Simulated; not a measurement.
# GeH2 (triplet): inputs that go wrong at scale of all distances = 1.499

2 inputs are run for GeH2 (triplet) as typed; the log has to tell whether the result can be used and what must change.

Method: the settings change from run to run; program: unnamed code, Gaussian basis.

10 further runs of the same task are left out: 8 that didn't finish, 2 set aside as unsound or not needed.

## (1) The system

The geometry derives from a PBE0/def2-TZVP stationary point (not a proven minimum). All distances are scaled together. No spin-orbit coupling is included. 

3 atoms, charge 0, spin multiplicity 3.

Atoms are counted from 1 here; the program's logs count them from 0.

No contacts short enough for the rule that draws bonds.

## (2) Attempt 1

Input file in.yaml:

```yaml
crystal:
  periodic: [false, false, false]
  atoms:
    - {symbol: Ge, position_ang: [0.000000, -0.031160, 0.000000]}
    - {symbol: H, position_ang: [0.000000, 1.122799, -2.000267]}
    - {symbol: H, position_ang: [0.000000, 1.122799, 2.000267]}
basis:
  gaussian: {orbitals: cc-pVDZ}
magnetization: {spin_polarized: false, initial_magnetization: 2}
correlation: {method: fic_mrcisd_q, electrons: outside_noble_gas, active_space: {window: {electrons: 4, orbitals: 4}, states: [{multiplicity: 3, weights: [0]}]}}
scf: {lower_state_search: full}
```

The run is started by

```sh
dft run in.yaml --threads 1 --pin off --events-out ev --progress --plain --max-ram 2393MiB
```

The log of the run:

```text
Error: set 0 asks for 1 states and needs as many positive weights; it has [0.0]
```

Run time: 0.03 s. Hardware: 1 thread of Arm Neoverse V1, shared host.

Diagnosis: The run was refused. The list of states asked for (weights, spin or count) can't be met. Fix: mend what the message names.

## (3) Attempt 2

Input file in.yaml:

```yaml
crystal:
  periodic: [false, false, false]
  atoms:
    - {symbol: Ge, position_ang: [0.000000, -0.031160, 0.000000]}
    - {symbol: H, position_ang: [0.000000, 1.122799, -2.000267]}
    - {symbol: H, position_ang: [0.000000, 1.122799, 2.000267]}
basis:
  gaussian: {orbitals: cc-pVDZ}
magnetization: {spin_polarized: false, initial_magnetization: 2}
correlation: {method: fic_mrcisd_q, electrons: valence, active_space: {window: {electrons: 4, orbitals: 4}, states: [{multiplicity: 3, irrep: E1u, weights: [1]}]}}
scf: {lower_state_search: full}
```

Launched as before.

The log of the run:

```text
Functional definition: HF
  name "HF"
  cite "Fock, Z. Phys. 61, 126 (1930) doi:10.1007/BF01340294"
  parent pbe
  exchange = exact_x
  correlation = 0
the irreps are read with x along [1.000, -0.000, 0.000], y along [0.000, 0.000, -1.000] and z along [0.000, 1.000, 0.000] of the geometry given
689 factors; integrals over basis functions are off by at most 1.1e-7 eV
mean field evaluation 1: about -56498.2318 eV, gradient 5.4e0 eV
mean field evaluation 2: about -56498.2432 eV, gradient 5.4e0 eV
mean field evaluation 4: about -56498.5608 eV, gradient 6.1e-1 eV
mean field evaluation 8: about -56498.5678 eV, gradient 3.3e-3 eV
mean field evaluation 16: about -56498.5678 eV, gradient 1.6e-4 eV
mean field evaluation 32: about -56498.9388 eV, gradient 3.0e-6 eV
mean field evaluation 64: about -56498.0067 eV, gradient 1.8e0 eV
mean field evaluation 96: about -56493.7460 eV, gradient 1.4e1 eV
mean field evaluation 128: about -56496.8754 eV, gradient 7.3e-1 eV
mean field evaluation 160: about -56496.5441 eV, gradient 5.5e-4 eV
mean field evaluation 192: about -56497.4275 eV, gradient 1.2e-1 eV
mean field evaluation 224: about -56498.0488 eV, gradient 4.8e0 eV
mean field -56498.93884716 eV, -2076.2977062767 hartree, gradient 3.0e-6 eV, S^2 2.000000; 16 other end points of the search recorded, 0 dependent functions left out
reference -56498.56778837 eV, -2076.2840701180 hartree; 18, 16 occupied and 19, 21 virtual orbitals, 689 factors
Error: the irrep E1u is not accepted for these orbitals, which take A1, B1, B2, A2, or 1 to 4
```

Wall time 2 s (1 thread of Arm Neoverse V1, shared host).

What is wrong: The run stopped with an error. The symmetry label isn't in the molecule's group. To mend it, name an irrep that the log lists.

## (4) How the runs ended

```
attempt                  level                ended                                                               cause    time
      1  MRCISD+Q(4,4)/cc-pVDZ              refused  the list of states asked for (weights, spin or count) can't be met  0.03 s
      2  MRCISD+Q(4,4)/cc-pVDZ  stopped by an error                    the symmetry label isn't in the molecule's group     2 s
```

1 refused, 1 stopped by an error.
